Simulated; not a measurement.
# TeAs (Fm-3m): further runs

One crystal, TeAs, is run at these levels: PBEsol; tasks: band structure.

Everything below comes from runs of the program. Logs are shortened: lines on timing, memory, paths and dates and some standing lists are left out, and cuts for length are marked.

### Step 1. The undisturbed crystal

Symmetry: Fm-3m, No. 225, cubic system. Conventional cell: a = 5.935 Å, b = 5.935 Å, c = 5.935 Å, α = 90.00°, β = 90.00°, γ = 90.00°. Around Te (site symmetry m-3m) lie 6 As at 2.97 Å. As (site symmetry m-3m) is surrounded by 6 Te at 2.97 Å.

The cell comes from a database or a generator and needn't be the stable form of this composition.

### Step 2. Band structure, PBEsol (strain_shear_xy = 0)

Contents of input.yaml:

```yaml
crystal:
  lattice:
    - [0.0, 2.967667, 2.967667]
    - [2.967667, 0.0, 2.967667]
    - [2.967667, 2.967667, 0.0]
  atoms:
    - { symbol: Te, position: [0.5, 0.5, 0.5] }
    - { symbol: As, position: [0.0, 0.0, 0.0] }
kpoints:
  mp_grid: { grid: [8, 8, 8] }
  band_path:
    path:
      - [0.0, 0.0, 0.0]
      - [0.5, 0.0, 0.5]
      - [0.5, 0.25, 0.75]
      - [0.375, 0.375, 0.75]
      - [0.0, 0.0, 0.0]
      - [0.5, 0.5, 0.5]
      - [0.625, 0.25, 0.625]
      - [0.5, 0.25, 0.75]
    npoints: 10
scf:
  occupations: { method: fermi_dirac, width: 0.05 }
hamiltonian:
  xc: pbesol
  pseudopotentials: { kind: all_electron, lapw: { basis_error: 0.001 } }
output:
  forces: true
  stress: true
  eigenvalues: true
```

Potentials or basis: all-electron LAPW, scalar-relativistic.

Started as:

```bash
$ dft run input.yaml --threads 1 --pin off --max-ram 3072MiB --backend cpu --events-out ev --progress --plain --runs-dir out
```

What it wrote:

```text
Warning: RAYON_NUM_THREADS=1 ignored (pool sized by the plan → 1); use --threads N
LAPW: plane waves up to 7.194 Å⁻¹, error target 1.0e-3 eV per atom; small_component_spin mean_spin; As in spheres of 1.443 Å, 23 of its electrons in bands, Dirac shells []; Te in spheres of 1.525 Å, 24 of its electrons in bands, Dirac shells [] (how accurate: hamiltonian.pseudopotentials.lapw.basis_error, Limitations)
Engine: dft, aarch64-unknown-linux-gnu
Pseudopotentials: kind: all_electron
Pseudopotential: Te, LAPW, valence charge 24, lapw/all_electron/scalar/gaussian/Te, Koelling and Harmon's equation, gaussian nucleus
Pseudopotential: As, LAPW, valence charge 23, lapw/all_electron/scalar/gaussian/As, Koelling and Harmon's equation, gaussian nucleus
Functional definition: PBEsol
  exchange = pbesol_x
  correlation = pbesol_c
Crystal: 2 atoms, lattice volume = 52.273 Å³
Basis set: ecut = 197.19604141509984 eV, 331 PW (Γ), exchange–correlation at level 2
Bands: 29, of which v1, the nominal top of the filled ones, is band 24 counted from 1 (23 counted from 0)
Symmetry: 48 space group operations
Space group: Fm-3m (ITA 225), of the structure as read, at distance tolerance 3.7e-5 Å
k-points: 29 of 512
Non-local potential: Te, projectors of the file, none
Non-local potential: As, projectors of the file, none
Initial density: superposition of atomic densities (chi_scale 0.1, normalization cell, long waves kept (reshape's long-wave potential 0.00 eV rms))
Initial wavefunctions: plane waves of lowest kinetic energy (no species holds an atomic orbital)
Functional: x = pbesol(κ = 0.804, μ = 0.12345679012345678), c = pbesol(β = 0.046)
iter 1 solved again at ethr=1.77e-4 eV; its pass at ethr=1.00e-1 eV (dr2=8.32e-2 eV) is discarded
SCF iter   1: F=—  HF=-246286.646947 eV  |F-HF|=—  |Δ(HF+E_count)|=         —  Δρ=1.12e-2  dr2=8.33e-2  ethr=1.77e-4  ⟨swp⟩=2.9  Hψ=5660  notcnv=0
preconditioner: auto → LDOS  [insulator: Δε(μ)=0.227 eV  Ē_g=10.933 eV  σ=0.050 eV  W_gap=0.72  n_scr=14 (ndim 8)  ℏωp=17.0 eV  f_vac=0.029  D(μ)=0.98/eV (n_scr^D=8)  ε∞_Penn≈3.4  β→1.0]
iter 2 solved again at ethr=1.76e-6 eV; its pass at ethr=1.77e-4 eV (dr2=8.25e-4 eV) is discarded
SCF iter   2: F=—  HF=-246286.627781 eV  |F-HF|=—  |Δ(HF+E_count)|=   1.92e-2  Δρ=1.12e-3  dr2=8.29e-4  ethr=1.76e-6  ⟨swp⟩=2.0  Hψ=4311  notcnv=0
SCF iter   3: F=—  HF=-246286.626302 eV  |F-HF|=—  |Δ(HF+E_count)|=   1.48e-3  Δρ=2.68e-4  dr2=4.85e-5  ethr=1.76e-6  ⟨swp⟩=2.8  Hψ=2482  notcnv=0
SCF iter   4: F=—  HF=-246286.624775 eV  |F-HF|=—  |Δ(HF+E_count)|=   1.53e-3  Δρ=1.35e-4  dr2=1.46e-5  ethr=1.03e-7  ⟨swp⟩=2.3  Hψ=2468  notcnv=0
SCF iter   5: F=—  HF=-246286.624722 eV  |F-HF|=—  |Δ(HF+E_count)|=   5.26e-5  Δρ=3.89e-5  dr2=1.03e-6  ethr=3.10e-8  ⟨swp⟩=2.1  Hψ=2459  notcnv=0
SCF iter   6: F=—  HF=-246286.624718 eV  |F-HF|=—  |Δ(HF+E_count)|=   4.27e-6  Δρ=1.42e-5  dr2=1.30e-7  ethr=2.20e-9  ⟨swp⟩=2.4  Hψ=2472  notcnv=0
SCF iter   7: F=-246286.624718 eV  HF=-246286.624718 eV  |F-HF|=1.31e-9  |Δ(HF+E_count)|=   8.28e-8  Δρ=1.77e-6  dr2=1.79e-9  ethr=2.77e-10  ⟨swp⟩=3.0  Hψ=2544  notcnv=0
SCF 1 converged in 7 iterations: F = -246286.624718 eV  dr2 = 1.79e-9
NSCF: frozen V_eff on 71 k-points
SCF converged after 7 iterations
Free energy (F): -246286.624718 eV
Harris-Foulkes:  -246286.624718 eV  (|F-HF|=1.31e-9)
Internal energy: -246286.616548 eV  (E = F + TS)
E sigma→0 (E₀):  -246286.620633 eV
Entropy (-TS):   -0.008170 eV (-4.085 meV/atom)
Fermi energy:    11.785099 eV
--- Per-component energies (eV) ---
  E_band       = -2366.181387
  E_kinetic    = 258000.747165
  E_xc         = -6948.804841
  E_electrostatic = -497338.558872  (all electrons and nuclei)
  E_smearing   = -0.008170  (= −TS)
  E_closure    = 0.000000  (closes the sum)
  E_atoms      = -246278.157644  (free atoms, spherical and without spin; not in F)
  Σ components = -246286.624718   (vs F -246286.624718, Δ=0.00e0)
  Basis errors (estimates in eV, not in F): energy 3.3e-4 per atom: plane waves 3.1e-4 (1.7e-4 summed), levels above the bands 2.8e-64, relativity 3.0e-9, radial functions 2.0e-5, core shells 2.2e-10; eigenvalues (radial functions only) 6.1e-6; not estimated: angular momenta, meshes, grids; target (lapw.basis_error) 1.0e-3; muffin-tin radii As 1.443 Å, Te 1.525 Å
--- Forces (eV/Å), atoms counted from 1 ---
  atom   1  Te     0.00000000     0.00000000     0.00000000
  atom   2  As    -0.00000000     0.00000000     0.00000000
  max |Σ_I F_I| component: 6.41e-31 eV/Å
--- Stress (GPa, compression-positive) ---
       -2.765869       0.000000      -0.000000
        0.000000      -2.765869      -0.000000
       -0.000000      -0.000000      -2.765869
  P = ⅓ Tr σ = -2.7659 GPa (-27.659 kbar)
--- Band table (eV; the first three rows and the last of 29) ---
  k-point 0: bands = ["-173.3984", "-148.0116", "-116.9590", "-116.9590", "-116.9590", "-98.1141", "-98.1141", "-98.1141", "-25.5476", "-25.5476", "-25.5476", "-25.5466", "-25.5466", "-24.1927", "-24.1927", "-24.1927", "-24.1918", "-24.1918", "-2.3678", "4.7979", "9.2870", "9.2870", "9.2870", "14.1637", "14.1637", "14.1637", "16.8123", "16.8123", "16.8123"]
  k-point 1: bands = ["-173.3984", "-148.0116", "-116.9590", "-116.9590", "-116.9590", "-98.1141", "-98.1141", "-98.1141", "-25.5474", "-25.5474", "-25.5474", "-25.5463", "-25.5463", "-24.1927", "-24.1927", "-24.1927", "-24.1922", "-24.1922", "-2.1974", "4.2563", "9.3248", "9.3248", "9.5252", "13.5218", "13.5218", "13.6308", "16.7233", "17.1596", "17.1596"]
  k-point 2: bands = ["-173.3984", "-148.0116", "-116.9590", "-116.9590", "-116.9590", "-98.1141", "-98.1141", "-98.1141", "-25.5471", "-25.5470", "-25.5470", "-25.5454", "-25.5454", "-24.1931", "-24.1931", "-24.1928", "-24.1926", "-24.1926", "-1.6926", "3.0288", "9.4703", "9.4703", "9.9332", "12.3522", "12.3522", "12.6266", "17.1782", "18.1630", "18.1630"]
  k-point 28: bands = ["-173.3984", "-148.0116", "-116.9590", "-116.9590", "-116.9590", "-98.1141", "-98.1141", "-98.1141", "-25.5464", "-25.5464", "-25.5461", "-25.5447", "-25.5446", "-24.1939", "-24.1934", "-24.1926", "-24.1926", "-24.1922", "0.5072", "1.1352", "6.2207", "6.2207", "10.7196", "11.2480", "16.5823", "16.5823", "17.2201", "17.2201", "22.6904"]
```

Wall time 11 s (1 thread of Arm Neoverse V2, shared host); peak memory 0.29 GiB.

What came out:

| Item | Value |
| --- | --- |
| Free energy | -246286.6247 eV |
| Pressure | -2.8 GPa |
| Band gap along the path | none (metal or under the smearing width) |

Levels at the corners of the path, in eV from the Fermi level:
```csv
point,band 21,band 22,band 23,band 24,band 25,band 26
Γ,-2.50,-2.50,-2.50,2.38,2.38,2.38
X,-6.39,-4.35,-4.35,2.19,4.11,4.11
W,-5.56,-5.56,-1.07,-0.54,4.80,4.80
K,-5.95,-3.80,-3.62,2.20,2.60,4.04
Γ,-2.50,-2.50,-2.50,2.38,2.38,2.38
L,-1.62,-1.62,-1.25,-1.15,-1.15,-0.51
U,-5.95,-3.80,-3.62,2.20,2.60,4.04
W,-5.56,-5.56,-1.07,-0.54,4.80,4.80
```

Caveat: spin-orbit coupling is left out, which moves the levels of the heavy elements.

### Step 3. Band structure, PBEsol, 26.13 Å³/atom (strain_shear_xy = -0.04)

Contents of input.yaml:

```yaml
crystal:
  lattice:
    - [-0.05935334, 2.967667, 2.967667]
    - [2.967667, -0.05935334, 2.967667]
    - [2.90831366, 2.90831366, 0.0]
  atoms:
    - { symbol: Te, position: [0.5, 0.5, 0.5] }
    - { symbol: As, position: [0.0, 0.0, 0.0] }
kpoints:
  mp_grid: { grid: [8, 8, 8] }
  band_path:
    path:
      - [0.0, 0.0, 0.0]
      - [-0.37005, -0.37005, -0.7401]
      - [-0.49, -0.2501, -0.7401]
      - [-0.5, 0.0, -0.5]
      - [-0.25, 0.25, -0.5]
      - [0.0, 0.0, -0.5]
      - [0.37005, 0.37005, -0.2599]
      - [0.5, 0.5, 0.0]
    npoints: 10
scf:
  occupations: { method: fermi_dirac, width: 0.05 }
hamiltonian:
  xc: pbesol
  pseudopotentials: { kind: all_electron, lapw: { basis_error: 0.001 } }
output:
  forces: true
  stress: true
  eigenvalues: true
```

Potentials or basis: all-electron LAPW, scalar-relativistic.

Started as:

```bash
$ dft run input.yaml --threads 1 --pin off --max-ram 3072MiB --backend cpu --events-out ev --progress --plain --runs-dir out
```

Run time: 27 s. Hardware: 1 thread of Arm Neoverse V2, shared host; peak memory 0.44 GiB.

It converged, with:

| Item | Value |
| --- | --- |
| Free energy | -246286.6226 eV |
| Pressure | -2.8 GPa |
| Band gap along the path | none (metal or under the smearing width) |

Caveat: spin-orbit coupling is left out, which moves the levels of the heavy elements.

### Step 4. Band structure, PBEsol, 26.13 Å³/atom (strain_shear_xy = -0.02)

Contents of input.yaml:

```yaml
crystal:
  lattice:
    - [-0.02967667, 2.967667, 2.967667]
    - [2.967667, -0.02967667, 2.967667]
    - [2.93799033, 2.93799033, 0.0]
  atoms:
    - { symbol: Te, position: [0.5, 0.5, 0.5] }
    - { symbol: As, position: [0.0, 0.0, 0.0] }
kpoints:
  mp_grid: { grid: [8, 8, 8] }
  band_path:
    path:
      - [0.0, 0.0, 0.0]
      - [-0.3725125, -0.3725125, -0.745025]
      - [-0.495, -0.250025, -0.745025]
      - [-0.5, 0.0, -0.5]
      - [-0.25, 0.25, -0.5]
      - [0.0, 0.0, -0.5]
      - [0.3725125, 0.3725125, -0.254975]
      - [0.5, 0.5, 0.0]
    npoints: 10
scf:
  occupations: { method: fermi_dirac, width: 0.05 }
hamiltonian:
  xc: pbesol
  pseudopotentials: { kind: all_electron, lapw: { basis_error: 0.001 } }
output:
  forces: true
  stress: true
  eigenvalues: true
```

Started as:

```bash
$ dft run input.yaml --threads 1 --pin off --max-ram 3072MiB --backend cpu --events-out ev --progress --plain --runs-dir out
```

Run time: 28 s. Hardware: 1 thread of Arm Neoverse V2, shared host; peak memory 0.44 GiB.

It converged, with:

| Quantity | Value |
| --- | --- |
| Free energy | -246286.6243 eV |
| Pressure | -2.8 GPa |
| Band gap along the path | none (metal or under the smearing width) |

Caveat: spin-orbit coupling is left out, which moves the levels of the heavy elements.
